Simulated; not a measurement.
**CH2BBrO3: inputs that go wrong**

Aim: try 3 inputs for CH2BBrO3 as typed, read how each ends, and find what has to change.

Method: the settings change from run to run; program: unnamed code, Gaussian basis.

### Step 1. The geometry

The geometry comes from an earlier relaxation with PBE0-D4 in a triple-zeta def2 set; it is a stationary point, not always the lowest conformer.

SMILES `OB1OC(Br)O1`, 8 atoms, charge 0, spin multiplicity 1.

Atoms are counted from 1 here; the program's logs count them from 0.

Bond lengths: O1–B2 1.333 Å, O1–H7 0.960 Å, B2–O3 1.392 Å, B2–O6 1.397 Å, O3–C4 1.404 Å, C4–Br5 1.936 Å, C4–O6 1.408 Å, C4–H8 1.089 Å. Angles: B2–O1–H7 114.3°, O1–B2–O3 129.8°, O1–B2–O6 133.1°, O3–B2–O6 97.1°, B2–O3–C4 83.6°, O3–C4–Br5 113.2°, O3–C4–O6 96.0°, O3–C4–H8 113.9°, Br5–C4–O6 113.0°, Br5–C4–H8 107.0°, O6–C4–H8 113.8°, B2–O6–C4 83.3°.

### Step 2. Attempt 1

File in.yaml:

```yaml
crystal:
  periodic: [true, true, true]
  atoms:
    - {symbol: O, position_ang: [-0.781551, -1.874320, -0.581637]}
    - {symbol: B, position_ang: [-0.248880, -0.692029, -0.271015]}
    - {symbol: O, position_ang: [1.028232, -0.197430, -0.517863]}
    - {symbol: C, position_ang: [0.528449, 0.961364, 0.098177]}
    - {symbol: Br, position_ang: [1.488134, 1.441054, 1.709172]}
    - {symbol: O, position_ang: [-0.756746, 0.447723, 0.356713]}
    - {symbol: H, position_ang: [-1.694292, -1.982682, -0.303501]}
    - {symbol: H, position_ang: [0.528755, 1.839019, -0.545745]}
basis:
  gaussian: {orbitals: x2c-TZVPPall, fitting: {mean_field: cc-pVTZ-jkfit}, final_grid: {core_spheres: 8, valence_spheres: 7, degree: 23}}
hamiltonian: {xc: {name: wB97X}}
scf: {lower_state_search: full}
output: {forces: true}
```

Launch:

```console
dft run in.yaml --threads 4 --pin off --events-out ev --progress --plain --max-ram 10444MiB
```

Log:

```text
Error: YAML parse error: error: line 2 column 3: crystal: missing field `lattice` (a structure is typed as `lattice` and `atoms`, a molecule's as `atoms` in Å alone, or read from a run's directory, `checkpoint`)
 --> <input>:2:3
  |
1 | crystal:
2 |   periodic: [true, true, true]
  |   ^ crystal: missing field `lattice` (a structure is typed as `lattice` and `atoms`, a molecule's as `atoms` in Å alone, or read from a run's directory, `checkpoint`)
3 |   atoms:
4 |     - {symbol: O, position_ang: [-0.781551, -1.874320, -0.581637]}
  |
```

Wall time 0.05 s (4 threads of Arm Neoverse V2, shared host).

What is wrong: Refused before any calculation. The molecule is marked periodic without a cell. Cure: set periodic to false, or give a lattice.

### Step 3. Attempt 2

File in.yaml:

```yaml
crystal:
  periodic: [false, false, false]
  atoms:
    - {symbol: O, position_ang: [-0.781551, -1.874320, -0.581637]}
    - {symbol: B, position_ang: [-0.248880, -0.692029, -0.271015]}
    - {symbol: O, position_ang: [1.028232, -0.197430, -0.517863]}
    - {symbol: C, position_ang: [0.528449, 0.961364, 0.098177]}
    - {symbol: Br, position_ang: [1.488134, 1.441054, 1.709172]}
    - {symbol: O, position_ang: [-0.756746, 0.447723, 0.356713]}
    - {symbol: H, position_ang: [-1.694292, -1.982682, -0.303501]}
    - {symbol: H, position_ang: [0.528755, 1.839019, -0.545745]}
basis:
  gaussian: {orbitals: "6-311G**"}
total_charge: 1
magnetization: {spin_polarized: true, initial_magnetization: 1}
hamiltonian: {xc: {name: rPW86-PBE}, dispersion: rvv10}
accuracy: high
scf: {lower_state_search: light}
output: {forces: true}
```

Launched as before.

Log:

```text
Error: <dir> can't be read: No such file or directory (os error 2)
```

Run time: 0.05 s. Hardware: 4 threads of Arm Neoverse V2, shared host.

Diagnosis: The program refused the input before any cycle. Its message: «<dir> can't be read: No such file or directory (os error 2)» The basis set isn't in the library under that name. The cure: name a listed orbital basis. The input also asks for charge 1 and multiplicity 2, not those of the species named; set them back first.

### Step 4. Attempt 3

File in.yaml:

```yaml
crystal:
  periodic: [false, false, false]
  atoms:
    - {symbol: O, position_ang: [-0.781551, -1.874320, -0.581637]}
    - {symbol: B, position_ang: [-0.248880, -0.692029, -0.271015]}
    - {symbol: O, position_ang: [1.028232, -0.197430, -0.517863]}
    - {symbol: C, position_ang: [0.528449, 0.961364, 0.098177]}
    - {symbol: Br, position_ang: [1.488134, 1.441054, 1.709172]}
    - {symbol: O, position_ang: [-1.644292, -1.932682, -0.303501]}
    - {symbol: H, position_ang: [-1.694292, -1.982682, -0.303501]}
    - {symbol: H, position_ang: [0.528755, 1.839019, -0.545745]}
basis:
  gaussian: {orbitals: aug-pcseg-2}
total_charge: -1
magnetization: {spin_polarized: true, initial_magnetization: 1}
hamiltonian: {xc: {name: SVWN5}}
accuracy: high
output: {forces: true}
```

Launched as before.

Log:

```text
Functional definition: SVWN5
  name "SVWN5"
  cite "Dirac, Proc. Camb. Phil. Soc. 26, 376 (1930) doi:10.1017/S0305004100016108"
  cite "Slater, Phys. Rev. 81, 385 (1951) doi:10.1103/PhysRev.81.385"
  cite "Vosko, Wilk & Nusair, Can. J. Phys. 58, 1200 (1980) doi:10.1139/p80-159"
  exchange = slater_x
  correlation = vwn5_c
4767 factors; integrals over basis functions are off by at most 4.4e-9 eV
mean field evaluation 1: about -76613.3834 eV, gradient 1.2e2 eV
mean field evaluation 2: about -76360.5262 eV, gradient 2.1e2 eV
mean field evaluation 4: about -76617.0044 eV, gradient 6.8e1 eV
mean field evaluation 8: about -76643.9228 eV, gradient 8.4e0 eV
mean field evaluation 16: about -76644.2609 eV, gradient 2.4e-1 eV
mean field evaluation 32: about -76644.2615 eV, gradient 1.2e-5 eV
mean field evaluation 64: about -76643.5952 eV, gradient 2.5e0 eV
mean field evaluation 96: about -76644.2492 eV, gradient 7.9e-1 eV
mean field -76644.26148247 eV, -2816.6246581346 hartree, gradient 3.7e-8 eV, S^2 0.751214; 10 other end points of the search recorded, 0 dependent functions left out
the calculation of the forces begins
reference -76644.26148558 eV, -2816.6246582486 hartree; 37, 36 occupied and 298, 299 virtual orbitals, 4767 factors
Total energy: -76644.26148558 eV, -2816.6246582486 hartree
Atom 0 at    -0.781551    -1.874320    -0.581637 Å, force    84.429787     7.414301   -26.398376 eV/Å
Atom 1 at    -0.248880    -0.692029    -0.271015 Å, force     4.763839     4.766426     0.238054 eV/Å
Atom 2 at     1.028232    -0.197430    -0.517863 Å, force    -0.059827    -0.893093    -0.336925 eV/Å
Atom 3 at     0.528449     0.961364     0.098177 Å, force    -1.383242    -1.968039    -0.229623 eV/Å
Atom 4 at     1.488134     1.441054     1.709172 Å, force     0.257921     0.060008     0.363303 eV/Å
Atom 5 at    -1.644292    -1.932682    -0.303501 Å, force 14704.849076 14787.169615    29.009005 eV/Å
Atom 6 at    -1.694292    -1.982682    -0.303501 Å, force -14792.815125 -14796.855706    -2.299169 eV/Å
Atom 7 at     0.528755     1.839019    -0.545745 Å, force    -0.042429     0.306488    -0.346268 eV/Å
Dipole moment:     0.885256     0.713051     0.658250 e Å
```

Run time: 63 s. Hardware: 4 threads of Arm Neoverse V2, shared host; peak memory 3.7 GiB.

What is wrong: It ended without an error, which proves nothing about the input. One atom was put on top of another. The shortest distance is 0.07 Å (O6–H7), against 0.96 Å in the relaxed molecule. It also asks for charge -1 and multiplicity 2, another species or state than the molecule above. Its energy is no property of the relaxed molecule. Fix: restore the atom's position, and set charge and spin to those of the species named.

### Step 5. Summary

```tsv
attempt	level	ended	cause	time
1	wB97X/x2c-TZVPPall	refused	the molecule is marked periodic without a cell	0.05 s
2	rPW86-PBE/6-311G**	refused	the basis set isn't in the library under that name	0.05 s
3	SVWN5/aug-pcseg-2	converged	one atom was put on top of another	63 s
```

2 refused, 1 converged. A refusal costs next to no computing time. The dangerous case is the input that converges on a wrong geometry, charge, spin, basis or grid: often only a look at the input shows it.
